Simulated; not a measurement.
The system is TeAs.

```
Te As
1.0
     0.00000    2.96767    2.96767
     2.96767    0.00000    2.96767
     2.96767    2.96767    0.00000
Te As
1 1
Direct
  0.50000 0.50000 0.50000
  0.00000 0.00000 0.00000
```

The cell comes from a database or a generator and needn't be the stable form of this composition.

* Program: an electronic-structure code
* Task: relaxation of cell and atoms
* Functional: B3LYP
* Potentials or basis: built-in PAW
* Cutoff: 420 eV (not typed: the program's choice for these potentials)
* k mesh: 4 × 4 × 4
* Occupations: fermi-dirac, width 0.05 eV
* Spin: no spin polarisation

At the start: volume 26.14 Å³/atom.

**Question.** Where does the relaxation end?

**Answer.** It ends after 5 steps and the volume is 27.01 Å³/atom (+3.4 %); space group Fm-3m (No. 225, to 0.05 Å).

Step by step:
| step | energy change (eV) | largest force (eV/Å) | volume (Å³) |
| --- | --- | --- | --- |
| 1 | 0.0000 | 0.0000 | 52.27 |
| 2 | -0.0038 | 0.0000 | 55.45 |
| 3 | -0.0110 | 0.0000 | 54.11 |
| 4 | -0.0110 | 0.0000 | 54.03 |
| 5 | -0.0115 | 0.0000 | 54.03 |

Final structure:
```yaml
crystal:
  lattice:
    - [0.00000, 3.00047, 3.00047]
    - [3.00047, 0.00000, 3.00047]
    - [3.00047, 3.00047, 0.00000]
  atoms:
    - { symbol: Te, position: [0.50000, 0.50000, 0.50000] }
    - { symbol: As, position: [0.00000, 0.00000, 0.00000] }
```

Caveat: the k mesh is coarse (spacing up to 0.46 Å⁻¹), so the values aren't converged, least of all with exact exchange; the plane-wave basis is chosen anew once the cell has moved, so the energies of steps on either side of that aren't comparable; the PAW data sets come from PBE, with cores solved anew for the run's functional, which leaves a small shift of forces and pressure.

Run time: the B3LYP cell relaxation behind this (2 atoms in its input) took 2.2 min of wall time on one NVIDIA H100 GPU, with 2 threads of AMD EPYC 7R13 (Zen 3). The host was shared, and the program was a development build.
